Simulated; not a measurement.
Set up this calculation, as the native input.

* Task: single point
* Functional: HSE06 form with a typed share of exact exchange
* Potentials or basis: built-in PAW
* Cutoff: 420 eV (not typed: the program's choice for these potentials)
* k mesh: 5 × 5 × 5
* Occupations: fermi-dirac, width 0.05 eV
* Spin: collinear spin, ferromagnetic start
* Starting moments: [3.0, 0.0, 0.0] μB
* Screening (1/Å): 0.2
* Share of exact exchange: 0.3

FeB2:

```
Fe B
1.0
     3.04500    0.00000    0.00000
    -1.52250    2.63705    0.00000
     0.00000    0.00000    3.03500
Fe B
1 2
Direct
  0.00000 0.00000 0.00000
  0.66667 0.33333 0.50000
  0.33333 0.66667 0.50000
```

These files were run (other wordings do the same):

input.yaml

```yaml
crystal:
  lattice:
    - [3.045, 0.0, 0.0]
    - [-1.5225, 2.6370473545, 0.0]
    - [0.0, 0.0, 3.035]
  atoms:
    - { symbol: Fe, position: [0.0, 0.0, 0.0], spin: 3.0 }
    - { symbol: B, position: [0.6666666667, 0.3333333333, 0.5] }
    - { symbol: B, position: [0.3333333333, 0.6666666667, 0.5] }
hamiltonian:
  xc: { exchange: pbe, correlation: pbe, exx: { coeff: 0.3, omega: 0.2 } }
  pseudopotentials: { kind: paw }
magnetization:
  spin_polarized: true
kpoints:
  mp_grid: { grid: [5, 5, 5] }
scf:
  occupations: { method: fermi_dirac, width: 0.05 }
output:
  forces: true
  stress: true
  eigenvalues: true
```

Potentials or basis: built-in PAW.

Command:

```console
$ dft run input.yaml --threads 2 --pin off --max-ram 5632MiB --backend cpu --events-out ev --progress --plain --runs-dir out
```

It gave:

```yaml
Pressure: 2.0 GPa
Band_gap_on_the_k_mesh: none (metal or under the smearing width)
Net_moment: 3.70 μB per cell
Absolute_moment: 3.96 μB per cell
Site_moments: Fe +3.49; B +0.09 μB
```

Caveat: the k mesh is coarse (spacing up to 0.48 Å⁻¹), so the values aren't converged, least of all with exact exchange; the magnetic or orbital state may not be the lowest; the pressure holds a Pulay correction of +0.4 GPa for the finite cutoff; a cell with one magnetic atom can't hold antiferromagnetic order, which such compounds often take; the PAW data sets come from PBE, with cores solved anew for the run's functional, which leaves a small shift of forces and pressure; the thresholds are loose for stress.

It took 40 s on 2 threads of Intel(R) Xeon(R) Processor @ 2.70GHz (shared host), peak memory 0.73 GiB.
